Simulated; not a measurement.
**B₂GaH₅Si: a spread of methods and bases**

Aim: run B₂GaH₅Si under a spread of inputs, and see what each costs and gives.

Method: the settings change from run to run; program: unnamed code, Gaussian basis.

**1. The molecule**

The geometry comes from an earlier relaxation with PBE0-D4 in a triple-zeta def2 set; it is a stationary point, not always the lowest conformer.

SMILES `[GaH2][B]1B[SiH2]1`, 9 atoms, charge 0, spin multiplicity 1.

Atoms are counted from 1 here; the program's logs count them from 0.

Bond lengths: Ga1–B2 2.041 Å, Ga1–H5 1.571 Å, Ga1–H6 1.572 Å, B2–B3 1.497 Å, B2–Si4 1.916 Å, B3–Si4 2.141 Å, B3–H7 1.181 Å, Si4–H8 1.489 Å, Si4–H9 1.487 Å. Angles: B2–Ga1–H5 119.8°, B2–Ga1–H6 121.0°, H5–Ga1–H6 119.2°, Ga1–B2–B3 163.7°, Ga1–B2–Si4 109.5°, B3–B2–Si4 76.6°, B2–B3–Si4 60.5°, B2–B3–H7 172.9°, Si4–B3–H7 114.3°, B2–Si4–B3 42.9°, B2–Si4–H8 134.1°, B2–Si4–H9 118.0°, B3–Si4–H8 94.1°, B3–Si4–H9 156.8°, H8–Si4–H9 107.4°.

As a file:

```xyz
9
B2GaH5Si
Ga   -0.9277    1.4369   -1.0984
B     0.5260    0.1052   -0.5698
B     1.7847   -0.5175   -0.0507
Si   -0.0782   -0.9454    0.9138
H    -1.1103    1.8349   -2.6072
H    -1.9031    2.0395   -0.0236
H     2.7016   -1.1322    0.3694
H     0.4343   -2.1638    1.5982
H    -1.4275   -0.6575    1.4682
```

**2. B3LYP5/6-31G***

Set apart from the defaults: finite nuclei.

in.yaml

```yaml
crystal:
  periodic: [false, false, false]
  atoms:
    - {symbol: Ga, position_ang: [-0.927651, 1.436865, -1.098378]}
    - {symbol: B, position_ang: [0.526039, 0.105204, -0.569843]}
    - {symbol: B, position_ang: [1.784708, -0.517544, -0.050736]}
    - {symbol: Si, position_ang: [-0.078196, -0.945381, 0.913836]}
    - {symbol: H, position_ang: [-1.110276, 1.834878, -2.607160]}
    - {symbol: H, position_ang: [-1.903057, 2.039520, -0.023582]}
    - {symbol: H, position_ang: [2.701574, -1.132205, 0.369373]}
    - {symbol: H, position_ang: [0.434318, -2.163838, 1.598249]}
    - {symbol: H, position_ang: [-1.427458, -0.657500, 1.468241]}
basis:
  gaussian: {orbitals: "6-31G*", nuclear_model: gaussian}
hamiltonian: {xc: {name: B3LYP5}}
```

On the command line:

```bash
$ dft run in.yaml --threads 2 --pin off --events-out ev --progress --plain --max-ram 4352MiB
```

The log of the run:

```text
Functional definition: B3LYP5
  name "B3LYP5"
  cite "Stephens, Devlin, Chabalowski & Frisch, J. Phys. Chem. 98, 11623 (1994) doi:10.1021/j100096a001"
  cite "Becke, Phys. Rev. A 38, 3098 (1988) doi:10.1103/PhysRevA.38.3098"
  cite "Lee, Yang & Parr, Phys. Rev. B 37, 785 (1988) doi:10.1103/PhysRevB.37.785"
  cite "Vosko, Wilk & Nusair, Can. J. Phys. 58, 1200 (1980) doi:10.1139/p80-159"
  parameter a0 = 0.2
  parameter ax = 0.72
  parameter ac = 0.81
  exchange = (1 - a0 - ax)*slater_x + ax*b88_x + a0*exact_x
  correlation = (1 - ac)*vwn5_c + ac*lyp_c
917 factors; integrals over basis functions are off by at most 6.4e-4 eV
mean field evaluation 1: about -61669.7601 eV, gradient 4.0e1 eV
mean field evaluation 2: about -61662.0422 eV, gradient 6.0e1 eV
mean field evaluation 4: about -61674.1359 eV, gradient 5.7e0 eV
mean field evaluation 8: about -61674.3205 eV, gradient 5.3e-1 eV
mean field evaluation 16: about -61674.3214 eV, gradient 1.1e-4 eV
mean field -61674.32143400 eV, -2266.4895083431 hartree, gradient 2.3e-5 eV, S^2 0.000000; 0 other end points of the search recorded, 0 dependent functions left out
reference -61674.32172127 eV, -2266.4895188999 hartree; 30, 30 occupied and 64, 64 virtual orbitals, 917 factors
Total energy: -61674.32172127 eV, -2266.4895188999 hartree
```

It took 2.4 s on 2 threads of Arm Neoverse V1, shared host.

**3. B97M-V/def2-SVPD**

Options: density fitting with cc-pVTZ-jkfit.

in.yaml, as its differences from that of step 2:

```diff
@@ -13,3 +13,4 @@
 basis:
-  gaussian: {orbitals: "6-31G*", nuclear_model: gaussian}
-hamiltonian: {xc: {name: B3LYP5}}
+  gaussian: {orbitals: def2-SVPD, fitting: {mean_field: cc-pVTZ-jkfit}}
+hamiltonian: {xc: {name: B97M-V}}
+output: {forces: true}
```

Same command.

The log of the run, cut to the lines that bear on the results:

```text
Functional definition: B97M-V
  name "B97M-V"
  cite "Mardirossian & Head-Gordon, J. Chem. Phys. 142, 074111 (2015) doi:10.1063/1.4907719"
  cite "Becke, J. Chem. Phys. 107, 8554 (1997) doi:10.1063/1.475007"
  cite "Vydrov & Van Voorhis, J. Chem. Phys. 133, 244103 (2010) doi:10.1063/1.3521275"
  # Of w^i u^j: cxij and so on, Table III.
[...]
  gx(w, u) = cx00 + cx01*u + cx02*u^2 + (cx10 + cx11*u)*w
  gss(w, u) = css00 + css02*u^2 + css10*w + (css32*w^3 + css42*w^4)*u^2
  gos(w, u) = cos00 + cos01*u + cos03*u^3 + cos10*w + cos32*w^3*u^2
[...]
      + integral(e_c_pw_mod_opposite_spin*gos(b97_w_opposite, b97_u_opposite)) + vv10(b, c)
636 factors; integrals over basis functions are off by at most 1.4e-1 eV
[...]
mean field -61665.32774344 eV, -2266.1589963111 hartree, gradient 2.1e-5 eV, S^2 0.000000; 0 other end points of the search recorded, 0 dependent functions left out
[...]
Total energy: -61665.32781884 eV, -2266.1589990818 hartree
Atom 0 at    -0.927651     1.436865    -1.098378 Å, force     0.015103    -0.004583     0.015476 eV/Å
Atom 1 at     0.526039     0.105204    -0.569843 Å, force    -0.431598     0.204423    -0.198655 eV/Å
Atom 2 at     1.784708    -0.517544    -0.050736 Å, force     0.379135    -0.213527     0.192457 eV/Å
Atom 3 at    -0.078196    -0.945381     0.913836 Å, force     0.110431     0.108461    -0.126486 eV/Å
Atom 4 at    -1.110276     1.834878    -2.607160 Å, force    -0.020123     0.016293    -0.043545 eV/Å
Atom 5 at    -1.903057     2.039520    -0.023582 Å, force    -0.030584     0.018963     0.014094 eV/Å
Atom 6 at     2.701574    -1.132205     0.369373 Å, force     0.074875    -0.029232     0.025969 eV/Å
Atom 7 at     0.434318    -2.163838     1.598249 Å, force     0.017070    -0.109107     0.052318 eV/Å
Atom 8 at    -1.427458    -0.657500     1.468241 Å, force    -0.114311     0.008309     0.068373 eV/Å
Dipole moment:     0.019188    -0.189265     0.228762 e Å
```

Run time: 13 s. Hardware: 2 threads of Arm Neoverse V1, shared host.

Largest force 0.517 eV/Å, dipole 1.43 D.

**4. B3LYP/aug-pcseg-2**

in.yaml, as its differences from that of step 3:

```diff
@@ -13,4 +13,3 @@
 basis:
-  gaussian: {orbitals: def2-SVPD, fitting: {mean_field: cc-pVTZ-jkfit}}
-hamiltonian: {xc: {name: B97M-V}}
-output: {forces: true}
+  gaussian: {orbitals: aug-pcseg-2}
+hamiltonian: {xc: {name: B3LYP}}
```

Same command.

The log of the run, cut to the lines that bear on the results:

```text
Functional definition: B3LYP
  name "B3LYP"
  cite "Stephens, Devlin, Chabalowski & Frisch, J. Phys. Chem. 98, 11623 (1994) doi:10.1021/j100096a001"
  cite "Becke, Phys. Rev. A 38, 3098 (1988) doi:10.1103/PhysRevA.38.3098"
  cite "Lee, Yang & Parr, Phys. Rev. B 37, 785 (1988) doi:10.1103/PhysRevB.37.785"
  cite "Vosko, Wilk & Nusair, Can. J. Phys. 58, 1200 (1980) doi:10.1139/p80-159"
[...]
1506 factors; their error is unknown
[...]
mean field -61691.03964366 eV, -2267.1038912161 hartree, gradient 3.3e-5 eV, S^2 0.000000; 0 other end points of the search recorded, 0 dependent functions left out
reference -61691.03997868 eV, -2267.1039035279 hartree; 30, 30 occupied and 286, 286 virtual orbitals, 1506 factors
Total energy: -61691.03997868 eV, -2267.1039035279 hartree
```

Run time: 13 s. Hardware: 2 threads of Arm Neoverse V1, shared host; peak memory 0.79 GiB.

**5. PBE0/x2c-TZVPPall**

This run has charge -1, multiplicity 2, finite nuclei, a point charge of 2.00 e beside it, the search for lower states set to light.

in.yaml, as its differences from that of step 4:

```diff
@@ -13,3 +13,7 @@
 basis:
-  gaussian: {orbitals: aug-pcseg-2}
-hamiltonian: {xc: {name: B3LYP}}
+  gaussian: {orbitals: x2c-TZVPPall, nuclear_model: gaussian, point_charges: [{charge: 2.00, position_ang: [5.471, -0.141, -0.456]}]}
+total_charge: -1
+magnetization: {spin_polarized: true, initial_magnetization: 1}
+hamiltonian: {xc: {name: PBE0}}
+scf: {lower_state_search: light}
+output: {forces: true}
```

Same command.

The log of the run, cut to the lines that bear on the results:

```text
Functional definition: PBE0
  name "PBE0"
  cite "Adamo & Barone, J. Chem. Phys. 110, 6158 (1999) doi:10.1063/1.478522"
  cite "Perdew, Burke & Ernzerhof, Phys. Rev. Lett. 77, 3865 (1996) doi:10.1103/PhysRevLett.77.3865"
  parent pbe
[...]
1342 factors; their error is unknown
[...]
a density is far from that of the atoms, so the factors are made again for it
1524 factors; integrals over basis functions are off by at most 9.2e-4 eV
[...]
mean field -62221.37606957 eV, -2286.5933953932 hartree, gradient 3.2e-5 eV, S^2 0.750866; 0 other end points of the search recorded, 0 dependent functions left out
[...]
reference -62221.37610624 eV, -2286.5933967409 hartree; 31, 30 occupied and 191, 192 virtual orbitals, 1524 factors
Total energy: -62221.37610624 eV, -2286.5933967409 hartree
Relativity: scalar
Atom 0 at    -0.927651     1.436865    -1.098378 Å, force    -0.152839    -0.033923     0.096448 eV/Å
Atom 1 at     0.526039     0.105204    -0.569843 Å, force    -0.797466    -1.251326     1.388315 eV/Å
Atom 2 at     1.784708    -0.517544    -0.050736 Å, force     6.900380     3.367618    -2.514127 eV/Å
Atom 3 at    -0.078196    -0.945381     0.913836 Å, force     0.672392    -0.172256    -0.454171 eV/Å
Atom 4 at    -1.110276     1.834878    -2.607160 Å, force     0.078615    -0.057083     0.173591 eV/Å
Atom 5 at    -1.903057     2.039520    -0.023582 Å, force     0.157934    -0.090360    -0.130430 eV/Å
Atom 6 at     2.701574    -1.132205     0.369373 Å, force    -0.358005    -0.461893     0.641983 eV/Å
Atom 7 at     0.434318    -2.163838     1.598249 Å, force     0.113423     0.150833     0.108170 eV/Å
Atom 8 at    -1.427458    -0.657500     1.468241 Å, force    -0.067036    -0.083335    -0.262629 eV/Å
Dipole moment:    -4.842344     0.886430     0.082877 e Å
```

Wall time 30 s (2 threads of Arm Neoverse V1, shared host); peak memory 0.78 GiB.

Largest force 8.079 eV/Å, ⟨S²⟩ 0.751.

**6. PBE0/def2-SVPD**

Options: finite nuclei, D3(BJ) with three-body dispersion, relativity set to none.

in.yaml, as its differences from that of step 5:

```diff
@@ -13,7 +13,4 @@
 basis:
-  gaussian: {orbitals: x2c-TZVPPall, nuclear_model: gaussian, point_charges: [{charge: 2.00, position_ang: [5.471, -0.141, -0.456]}]}
-total_charge: -1
-magnetization: {spin_polarized: true, initial_magnetization: 1}
-hamiltonian: {xc: {name: PBE0}}
-scf: {lower_state_search: light}
+  gaussian: {orbitals: def2-SVPD, nuclear_model: gaussian}
+hamiltonian: {xc: {name: PBE0}, dispersion: d3bjatm, pseudopotentials: {relativity: none}}
 output: {forces: true}
```

The command is unchanged.

The log of the run, cut to the lines that bear on the results:

```text
Functional definition: PBE0
  name "PBE0"
  cite "Adamo & Barone, J. Chem. Phys. 110, 6158 (1999) doi:10.1063/1.478522"
  cite "Perdew, Burke & Ernzerhof, Phys. Rev. Lett. 77, 3865 (1996) doi:10.1103/PhysRevLett.77.3865"
  parent pbe
[...]
1390 factors; integrals over basis functions are off by at most 1.1e-3 eV
[...]
mean field -61664.05045992 eV, -2266.1120570073 hartree, gradient 1.9e-5 eV, S^2 0.000000; 0 other end points of the search recorded, 0 dependent functions left out
[...]
reference -61664.05049885 eV, -2266.1120584380 hartree; 30, 30 occupied and 112, 112 virtual orbitals, 1390 factors
Total energy: -61664.22319274 eV, -2266.1184048213 hartree
Atom 0 at    -0.927651     1.436865    -1.098378 Å, force    -0.031313     0.027549    -0.028106 eV/Å
Atom 1 at     0.526039     0.105204    -0.569843 Å, force    -0.345896     0.259154    -0.241880 eV/Å
Atom 2 at     1.784708    -0.517544    -0.050736 Å, force     0.226064    -0.083851     0.075049 eV/Å
Atom 3 at    -0.078196    -0.945381     0.913836 Å, force     0.014543    -0.009093    -0.001007 eV/Å
Atom 4 at    -1.110276     1.834878    -2.607160 Å, force    -0.007447     0.007923     0.000485 eV/Å
Atom 5 at    -1.903057     2.039520    -0.023582 Å, force    -0.005711     0.001937    -0.001198 eV/Å
Atom 6 at     2.701574    -1.132205     0.369373 Å, force     0.216266    -0.136770     0.092330 eV/Å
Atom 7 at     0.434318    -2.163838     1.598249 Å, force     0.047603    -0.099663     0.057035 eV/Å
Atom 8 at    -1.427458    -0.657500     1.468241 Å, force    -0.114108     0.032815     0.047292 eV/Å
Dipole moment:    -0.016021    -0.203622     0.265197 e Å
```

Run time: 5.5 s. Hardware: 2 threads of Arm Neoverse V1, shared host.

Largest force 0.495 eV/Å, dipole 1.61 D.

**7. r2SCAN0/cc-pVDZ**

Set apart from the defaults: relativity set to none.

in.yaml, as its differences from that of step 6:

```diff
@@ -13,4 +13,4 @@
 basis:
-  gaussian: {orbitals: def2-SVPD, nuclear_model: gaussian}
-hamiltonian: {xc: {name: PBE0}, dispersion: d3bjatm, pseudopotentials: {relativity: none}}
+  gaussian: {orbitals: cc-pVDZ}
+hamiltonian: {xc: {name: r2SCAN0}, pseudopotentials: {relativity: none}}
 output: {forces: true}
```

Same command.

The log of the run, cut to the lines that bear on the results:

```text
Functional definition: r2SCAN0
  name "r2SCAN0"
  cite "Bursch, Neugebauer, Ehlert & Grimme, J. Chem. Phys. 156, 134105 (2022) doi:10.1063/5.0086040"
  cite "Furness, Kaplan, Ning, Perdew & Sun, J. Phys. Chem. Lett. 11, 8208 (2020) doi:10.1021/acs.jpclett.0c02405"
  cite "Furness, Kaplan, Ning, Perdew & Sun, J. Phys. Chem. Lett. 11, 9248 (2020) doi:10.1021/acs.jpclett.0c03077"
  parent r2scan
[...]
985 factors; integrals over basis functions are off by at most 7.9e-4 eV
[...]
mean field -61682.81844717 eV, -2266.8017678175 hartree, gradient 5.5e-5 eV, S^2 0.000000; 0 other end points of the search recorded, 0 dependent functions left out
[...]
reference -61682.81845766 eV, -2266.8017682031 hartree; 30, 30 occupied and 68, 68 virtual orbitals, 985 factors
Total energy: -61682.81845766 eV, -2266.8017682031 hartree
Atom 0 at    -0.927651     1.436865    -1.098378 Å, force    -0.038096     0.049455    -0.036738 eV/Å
Atom 1 at     0.526039     0.105204    -0.569843 Å, force    -0.334604     0.355884    -0.322621 eV/Å
Atom 2 at     1.784708    -0.517544    -0.050736 Å, force     0.314667    -0.107088     0.069085 eV/Å
Atom 3 at    -0.078196    -0.945381     0.913836 Å, force    -0.067456    -0.086218     0.118050 eV/Å
Atom 4 at    -1.110276     1.834878    -2.607160 Å, force     0.001124    -0.021992     0.102335 eV/Å
Atom 5 at    -1.903057     2.039520    -0.023582 Å, force     0.062598    -0.042272    -0.077850 eV/Å
Atom 6 at     2.701574    -1.132205     0.369373 Å, force     0.120031    -0.078211     0.048912 eV/Å
Atom 7 at     0.434318    -2.163838     1.598249 Å, force     0.041791    -0.091120     0.059453 eV/Å
Atom 8 at    -1.427458    -0.657500     1.468241 Å, force    -0.100056     0.021563     0.039374 eV/Å
Dipole moment:    -0.011607    -0.204225     0.261156 e Å
```

Run time: 6 s. Hardware: 2 threads of Arm Neoverse V1, shared host.

Largest force 0.585 eV/Å, dipole 1.59 D.

**8. HF/def2-mTZVPP**

Set apart from the defaults: multiplicity 3, the search for lower states set to full.

in.yaml, as its differences from that of step 7:

```diff
@@ -13,4 +13,5 @@
 basis:
-  gaussian: {orbitals: cc-pVDZ}
-hamiltonian: {xc: {name: r2SCAN0}, pseudopotentials: {relativity: none}}
-output: {forces: true}
+  gaussian: {orbitals: def2-mTZVPP}
+magnetization: {spin_polarized: true, initial_magnetization: 2}
+hamiltonian: {xc: {name: HF}}
+scf: {lower_state_search: full}
```

Launched as before.

The log of the run, cut to the lines that bear on the results:

```text
Functional definition: HF
  name "HF"
  cite "Fock, Z. Phys. 61, 126 (1930) doi:10.1007/BF01340294"
  parent pbe
[...]
1176 factors; integrals over basis functions are off by at most 8.9e-4 eV
[...]
mean field -61614.07070210 eV, -2264.2753347851 hartree, gradient 1.6e-5 eV, S^2 2.026535; 7 other end points of the search recorded, 0 dependent functions left out
reference -61614.07070210 eV, -2264.2753347851 hartree; 31, 29 occupied and 95, 97 virtual orbitals, 1176 factors
Total energy: -61614.07070210 eV, -2264.2753347851 hartree
```

It took 21 s on 2 threads of Arm Neoverse V1, shared host.

⟨S²⟩ 2.027.

**9. RPA/def2-mTZVP**

in.yaml, as its differences from that of step 8:

```diff
@@ -13,5 +13,4 @@
 basis:
-  gaussian: {orbitals: def2-mTZVPP}
-magnetization: {spin_polarized: true, initial_magnetization: 2}
+  gaussian: {orbitals: def2-mTZVP}
 hamiltonian: {xc: {name: HF}}
-scf: {lower_state_search: full}
+correlation: {method: rpa}
```

The command is unchanged.

The log of the run:

```text
Functional definition: HF
  name "HF"
  cite "Fock, Z. Phys. 61, 126 (1930) doi:10.1007/BF01340294"
  parent pbe
  exchange = exact_x
  correlation = 0
1043 factors; integrals over basis functions are off by at most 8.0e-4 eV
mean field evaluation 1: about -61613.0509 eV, gradient 2.5e1 eV
mean field evaluation 2: about -61613.1269 eV, gradient 2.5e1 eV
mean field evaluation 4: about -61615.7172 eV, gradient 3.7e0 eV
mean field evaluation 8: about -61615.7809 eV, gradient 1.7e-1 eV
mean field -61615.78151115 eV, -2264.3382058580 hartree, gradient 4.7e-6 eV, S^2 0.000000; 0 other end points of the search recorded, 0 dependent functions left out
16 core orbitals not correlated: weight in the atoms' cores, before any rotation towards them, 1.000 or more for the frozen orbitals, at most 0.000 for the correlated occupied ones
reference -61615.78151115 eV, -2264.3382058580 hartree; 14, 14 occupied and 81, 81 virtual orbitals, 1043 factors
Total energy: -61629.25841663 eV, -2264.8334729993 hartree
```

Wall time 1.9 s (2 threads of Arm Neoverse V1, shared host).

**10. B3LYP5/STO-3G**

This run has charge +1, multiplicity 2, atoms shaken by 0.15 Å, a point charge of 1.00 e beside it, high accuracy, the search for lower states set to light.

in.yaml

```yaml
crystal:
  periodic: [false, false, false]
  atoms:
    - {symbol: Ga, position_ang: [-1.043376, 1.195778, -0.903893]}
    - {symbol: B, position_ang: [0.656433, 0.082982, -0.898664]}
    - {symbol: B, position_ang: [1.699937, -0.277732, -0.351226]}
    - {symbol: Si, position_ang: [-0.173485, -0.859140, 0.736463]}
    - {symbol: H, position_ang: [-1.188112, 1.911114, -2.578268]}
    - {symbol: H, position_ang: [-2.032137, 2.185881, 0.016071]}
    - {symbol: H, position_ang: [2.629524, -1.139273, 0.234225]}
    - {symbol: H, position_ang: [0.306841, -2.126493, 1.632302]}
    - {symbol: H, position_ang: [-1.178630, -0.427967, 1.189487]}
basis:
  gaussian: {orbitals: STO-3G, point_charges: [{charge: 1.00, position_ang: [6.422, -0.008, 0.038]}]}
total_charge: 1
magnetization: {spin_polarized: true, initial_magnetization: 1}
hamiltonian: {xc: {name: B3LYP5}}
accuracy: high
scf: {lower_state_search: light}
```

Same command.

The log of the run, cut to the lines that bear on the results:

```text
Functional definition: B3LYP5
  name "B3LYP5"
  cite "Stephens, Devlin, Chabalowski & Frisch, J. Phys. Chem. 98, 11623 (1994) doi:10.1021/j100096a001"
  cite "Becke, Phys. Rev. A 38, 3098 (1988) doi:10.1103/PhysRevA.38.3098"
  cite "Lee, Yang & Parr, Phys. Rev. B 37, 785 (1988) doi:10.1103/PhysRevB.37.785"
  cite "Vosko, Wilk & Nusair, Can. J. Phys. 58, 1200 (1980) doi:10.1139/p80-159"
[...]
763 factors; integrals over basis functions are off by at most 6.6e-9 eV
[...]
mean field -60943.13509702 eV, -2239.6189060749 hartree, gradient 2.4e-8 eV, S^2 0.754479; 6 other end points of the search recorded, 0 dependent functions left out
reference -60943.13513336 eV, -2239.6189074102 hartree; 30, 29 occupied and 12, 13 virtual orbitals, 763 factors
Total energy: -60943.13513336 eV, -2239.6189074102 hartree
```

Wall time 8.5 s (2 threads of Arm Neoverse V1, shared host).

⟨S²⟩ 0.754.

**11. The runs in one table**

```
            level  charge  multiplicity               geometry  functions  energy (eV)   time
    B3LYP5/6-31G*       0             1                relaxed         94   -61674.322  2.4 s
 B97M-V/def2-SVPD       0             1                relaxed        142   -61665.328   13 s
B3LYP/aug-pcseg-2       0             1                relaxed        316   -61691.040   13 s
PBE0/x2c-TZVPPall      -1             2  relaxed, point charge        222   -62221.376   30 s
   PBE0/def2-SVPD       0             1                relaxed        142   -61664.223  5.5 s
  r2SCAN0/cc-pVDZ       0             1                relaxed         98   -61682.818    6 s
   HF/def2-mTZVPP       0             3                relaxed        126   -61614.071   21 s
   RPA/def2-mTZVP       0             1                relaxed        111   -61629.258  1.9 s
    B3LYP5/STO-3G       1             2   shaken, point charge         42   -60943.135  8.5 s
```

**12. Results**

```
                                         quantity                    value
                                             runs                        9
                                         quickest    RPA/def2-mTZVP, 1.9 s
                                          slowest  PBE0/x2c-TZVPPall, 30 s
spread of total energies, same state and geometry                  61.8 eV
                  dipole, same state and geometry           1.43 to 1.61 D
```

What this shows: PBE0/x2c-TZVPPall took 16 times as long as RPA/def2-mTZVP. The jobs differ in tasks and options as well as level. Total energies at one charge and spin differ by 62 eV between levels, so only differences within one level mean anything. At the PBE0-D4/def2-TZVP geometry and in the same state, runs without warnings or point charges leave forces up to 0.59 eV/Å (r2SCAN0/cc-pVDZ). At that geometry and state the dipole changes by 13 % between the lowest and highest value.
